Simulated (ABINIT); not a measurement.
# Fe2Ge (P1) in ABINIT: single point with PBEsol

Aim: the single point of Fe2Ge with PBEsol.

Everything below comes from runs of ABINIT 10.8.3 (patched build). Logs are shortened: lines on timing, memory, paths and dates and some standing lists are left out, and cuts for length are marked. The log counts tension as positive stress, the text compression.

## (1) The cell of the first run

The typed cell holds 3 atoms: a = 4.164 Å, b = 4.164 Å, c = 2.626 Å, α = 90.00°, β = 90.00°, γ = 120.00°.

The cell comes from a database or a generator and needn't be the stable form of this composition.

## (2) Single point, PBEsol, collinear spin, ferromagnetic start (atoms moved at random, drawn with an rms of 0.05 Å)

File run.abi:

```
# Pseudopotentials
pp_dirpath "./"
pseudos "Ge.GGA_PBE-JTH.xml, Fe.GGA_PBE-JTH.xml"

# Structure
acell 4.1636340796 4.1636340796 2.626466 Angstrom
rprim
     1.0000000000     0.0000000000     0.0000000000
    -0.5000000000     0.8660254038     0.0000000000
     0.0000000000     0.0000000000     1.0000000000
ntypat 2
znucl 32 26
natom 3
typat 1 2 2
xred
     0.0042280000    -0.0022510000    -0.0070490000
     0.3412070000     0.6679740000     0.4910000000
     0.6738800000     0.3464490000     0.5076670000
chkprim 0
chksymtnons 0
tolsym 1.0e-6

# Plane-wave basis
ecut 26.0
pawecutdg 48.0
pawxcdev 0

# k points
kptopt 1
ngkpt 7 7 10
nshiftk 1
shiftk 0.0 0.0 0.0

# Exchange and correlation
ixc -116133

# Bands and occupations
nband 30
occopt 3
tsmear 0.00183747

# Spin
nsppol 2
spinat
     0.0000000000     0.0000000000     0.0000000000
     0.0000000000     0.0000000000     3.0000000000
     0.0000000000     0.0000000000     3.0000000000

# SCF cycle
nstep 100
tolvrs 1.0e-9

# Output
iomode 3
prtwf 0
prtden 0
prteig 0
prtebands 0
```

Potentials or basis: JTH PAW PBE v2.0.

Command:

```
$ mpirun --bind-to none -np 4 abinit run.abi > log 2>&1
```

run.abo:

```text
.Version 10.8.3 of ABINIT
 Symmetries : space group P1 (#  1); Bravais aP (primitive triclinic)
================================================================================
 Values of the parameters that define the memory need of the present run
     intxc =       0    ionmov =       0      iscf =      17    lmnmax =      18
     lnmax =       6     mgfft =      40  mpssoang =       3    mqgrid =    3001
     natom =       3  nloc_mem =       2    nspden =       2   nspinor =       1
    nsppol =       2      nsym =       1    n1xccc =       1    ntypat =       2
    occopt =       3   xclevel =       2
       mpw =        1705          nfft =       38400          nkpt =         246
Pmy_natom=         1
 PAW method is used; the additional fine FFT grid is defined by:
   mgfftf=        50    nfftf =     80000
================================================================================
================================================================================

--------------------------------------------------------------------------------
------------- Echo of variables that govern the present computation ------------
--------------------------------------------------------------------------------
 -outvars: echo values of preprocessed input variables --------
            acell      7.8681280989E+00  7.8681280989E+00  4.9633014190E+00 Bohr
              amu      7.26100000E+01  5.58470000E+01
          chkprim           0
      chksymtnons           0
             ecut      2.60000000E+01 Hartree
                       outvar_i_n : Printing only first  50 k-points.
              ixc     -116133
                       outvar_i_n : Printing only first  50 k-points.
         kptrlatt        7    0    0      0    7    0      0    0   10
          kptrlen      4.96330142E+01
            natom           3
            nband          30
            ngfft          40      40      24
          ngfftdg          50      50      32
             nkpt         246
           nspden           2
           nsppol           2
            nstep         100
             nsym           1
           ntypat           2
                       prtocc : prtvol=0, do not print more k-points.
                       1.000000  1.000000  1.000000  1.000000  1.000000  1.000000
                       1.000000  1.000000  1.000000  1.000000  1.000000  1.000000
                       1.000000  1.000000  1.000000  1.000000  1.000000  1.000000
                       1.000000  1.000000  1.000000  1.000000  1.000000  0.000000
                       0.000000  0.000000  0.000000  0.000000  0.000000  0.000000
                       1.000000  1.000000  1.000000  1.000000  1.000000  1.000000
[... 242 lines left out ...]
                       1.000000  1.000000  1.000000  1.000000  1.000000  0.000000
                       0.000000  0.000000  0.000000  0.000000  0.000000  0.000000
                       prtocc : prtvol=0, do not print more k-points.
           occopt           3
        pawecutdg      4.80000000E+01 Hartree
         pawxcdev           0
           prtden           0
        prtebands           0
           prteig           0
            prtwf           0
[... 202 lines left out ...]
   1.00000    1.00000    1.00000    1.00000    1.00000    1.00000    1.00000    1.00000
   1.00000    1.00000    1.00000    1.00000    1.00000    1.00000    1.00000    1.00000
   1.00000    1.00000    1.00000    1.00000    1.00000    1.00000    1.00000    1.00000
   0.02773    0.00000    0.00000    0.00000    0.00000    0.00000
 prteigrs : prtvol=0 or 1, do not print more k-points.

 Eigenvalues (hartree) for nkpt= 246  k points, SPIN DOWN:
 kpt#   1, nband= 30, wtk=  0.00204, kpt=  0.0000  0.0000  0.0000 (reduced coord)
  -2.75793   -2.75516   -1.52240   -1.52099   -1.51515   -1.51312   -1.51273   -1.51118
  -0.54563   -0.53759   -0.53758   -0.53736   -0.53728   -0.08517    0.23207    0.23355
   0.28386    0.32887    0.33299    0.33419    0.39232    0.39642    0.40567    0.42823
   0.43303    0.50364    0.50660    0.51244    0.51449    0.66680
      occupation numbers for kpt#   1
   1.00000    1.00000    1.00000    1.00000    1.00000    1.00000    1.00000    1.00000
   1.00000    1.00000    1.00000    1.00000    1.00000    1.00000    1.00000    1.00000
   1.00000    1.00000    1.00000    1.00000    0.00019    0.00002    0.00000    0.00000
   0.00000    0.00000    0.00000    0.00000    0.00000    0.00000
 prteigrs : prtvol=0 or 1, do not print more k-points.

--- !EnergyTerms
iteration_state     : {dtset: 1, }
comment             : Components of total free energy in Hartree
kinetic             :  3.11529888314322E+01
hartree             :  6.65337601808532E+01
xc                  : -9.08189004533014E+00
Ewald energy        : -2.28099310104892E+02
psp_core            :  1.42482947636407E+01
local_psp           : -1.94039605017393E+02
PAW spherical_terms : -2.49639511885861E+01
internal            : -3.44249712580275E+02
'-kT*entropy'       : -7.71407070663027E-04
total_energy        : -3.44250483987346E+02
total_energy_eV     : -9.36753288514556E+03
...

--- !EnergyTermsDC
iteration_state     : {dtset: 1, }
comment             : '"Double-counting" decomposition of free energy'
band_energy         : -3.03870690904894E+01
Ewald energy        : -2.28099310104892E+02
psp_core            :  1.42482947636407E+01
xc_dc               : -6.38387446016381E+01
PAW spherical_terms : -3.61728809273401E+01
internal            : -3.44249709960719E+02
'-kT*entropy'       : -7.71407070663027E-04
total_energy_dc     : -3.44250481367789E+02
total_energy_dc_eV  : -9.36753281386380E+03
...

--- !EnergyTermsWithPAWCore
iteration_state     : {dtset: 1, }
comment             : 'Components of total free energy, including PAW core contributions'
Total energy        : -4.64069520437794E+03
Total energy DC     : -4.64069520175839E+03
Total energy (eV)   : -1.26279749656200E+05
Total energy DC (eV): -1.26279749584918E+05
...

 Cartesian components of stress tensor (hartree/bohr^3)
  sigma(1 1)=  2.18819951E-04  sigma(3 2)=  5.10227140E-08
  sigma(2 2)=  2.71994273E-04  sigma(3 1)= -1.01471388E-06
  sigma(3 3)=  2.09746845E-04  sigma(2 1)=  1.95105538E-05

-Cartesian components of stress tensor (GPa)         [Pressure= -6.8704E+00 GPa]
- sigma(1 1)=  6.43790523E+00  sigma(3 2)=  1.50114007E-03
- sigma(2 2)=  8.00234780E+00  sigma(3 1)= -2.98539130E-02
- sigma(3 3)=  6.17096524E+00  sigma(2 1)=  5.74020310E-01

== END DATASET(S) ==============================================================
================================================================================

 -outvars: echo values of variables after computation  --------
            acell      7.8681280989E+00  7.8681280989E+00  4.9633014190E+00 Bohr
           etotal     -3.4425048137E+02
            fcart     -3.0628650727E-04  2.7823391394E-03  2.8784752857E-04
                      -3.9443754195E-03  4.6932240615E-03 -4.6084787389E-03
                       4.2506619267E-03 -7.4755632009E-03  4.3206312104E-03
            rprim      1.0000000000E+00  0.0000000000E+00  0.0000000000E+00
                      -5.0000000000E-01  8.6602540380E-01  0.0000000000E+00
                       0.0000000000E+00  0.0000000000E+00  1.0000000000E+00
           strten      2.1881995097E-04  2.7199427342E-04  2.0974684541E-04
                       5.1022714046E-08 -1.0147138785E-06  1.9510553761E-05
           xangst      2.2290015045E-02 -8.1166848043E-03 -1.8513958834E-02
                       3.0061438055E-02  2.4085892561E+00  1.2895948060E+00
                       2.0845463019E+00  1.2492302682E+00  1.3333701148E+00
             xred      4.2280000000E-03 -2.2510000000E-03 -7.0490000000E-03
                       3.4120700000E-01  6.6797400000E-01  4.9100000000E-01
                       6.7388000000E-01  3.4644900000E-01  5.0766700000E-01
 Calculation completed.
```

Run time: 6.8 min. Hardware: 4 MPI ranks of Arm Neoverse V2, shared host; peak memory 1.1 GiB.

What came out:

| Property | Result |
| --- | --- |
| Free energy | -9367.5328 eV |
| Pressure | -6.9 GPa |
| Largest force | 0.495 eV/Å |
| Band gap on the k mesh | none (metal or under the smearing width) |
| Net moment | 5.04 μB per cell |
| Site moments | Ge +0.01; Fe +2.47 μB |
| Valence electrons inside the program's atomic spheres | Ge 12.34; Fe 14.40, 14.41 |

Forces in eV/Å, atoms in the order of the input:
```
Ge  -0.016  0.143  0.015
Fe  -0.203  0.241 -0.237
Fe   0.219 -0.384  0.222
```

Caveat: the PAW data sets were made with another functional, which shifts forces and pressure a little.
